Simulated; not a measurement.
Runs of the program on ZrNbCN. It takes space group R3m (No. 160, trigonal). Conventional cell: a = 3.228 Å, b = 3.228 Å, c = 15.907 Å, α = 90.00°, β = 90.00°, γ = 120.00°. Around Nb (site symmetry 3m) lie 3 C at 2.23 Å and 3 N at 2.29 Å. Zr (site symmetry 3m) has 3 C at 2.30 Å and 3 N at 2.33 Å as nearest neighbours. N (site symmetry 3m) is surrounded by 3 Nb at 2.29 Å and 3 Zr at 2.33 Å. Around C (site symmetry 3m) lie 3 Nb at 2.23 Å and 3 Zr at 2.30 Å. The cell comes from a database or a generator and needn't be the stable form of this composition.

```tsv
task	level	U	k mesh	cutoff (eV)	points for each segment of the path	hubbard projectors	double counting	gap on the mesh (eV)	pressure (GPa)	V0 of scaled cells (Å³/atom)	B0 (GPa)	largest force (eV/Å)
band structure	PBEsol+U	Nb d U = 2 eV, Zr d U = 2 eV	10 × 10 × 10	420	14	ortho-atomic (the default)	fll (the default)	none	-9.0	-	-	0.15
equation of state	PBEsol	-	10 × 10 × 10	420	-	-	-	-	-	11.48	288	-
band structure	LDA	-	10 × 10 × 10	420	14	-	-	none	-15.5	-	-	0.14
equation of state	r2SCAN	-	10 × 10 × 10	500	-	-	-	-	-	(b)	(c)	-
density of states	PBEsol	-	8 × 8 × 8	420	-	-	-	none	-10.7	-	-	(a)
```

Alike in all rows: potentials or basis built-in PAW; no spin polarisation; cell as given; smearing fermi-dirac 0.05 eV.

Fill in the values left out.

(a) 0.08; (b) 11.74; (c) 280.

Caveats: the PAW data sets come from PBE, with cores solved anew for the run's functional, which leaves a small shift of forces and pressure; the cell was scaled at fixed shape and fractional positions, which overstates the stiffness of a crystal with free parameters, most of all of layers and chains (some runs); U without spin polarisation on a metal has little footing (some runs); the density of states is complete only up to the lowest level of the last band computed (some runs).

A k mesh can miss the band edges, and the runs leave out spin-orbit coupling on Nb, Zr.

A gap of «none» marks a metal or a gap under the smearing width.

Not every run made on this cell is shown here.

Timing: 5 timed runs behind this (inputs of 4 atoms) needed 9.9 s to 2.2 min of wall time each (median 15 s), on 1 to 2 threads of various AMD EPYC, Arm Neoverse and Intel Xeon processors. For example: LDA band structure, 13 s on 2 threads; PBEsol+U band structure, 15 s on 2 threads; PBEsol equation of state, 53 s on one thread; r2SCAN equation of state, 2.2 min on 2 threads. The times give a sense of scale, and aren't a controlled comparison. The hosts were shared, so the times are rough. The program was a development build.
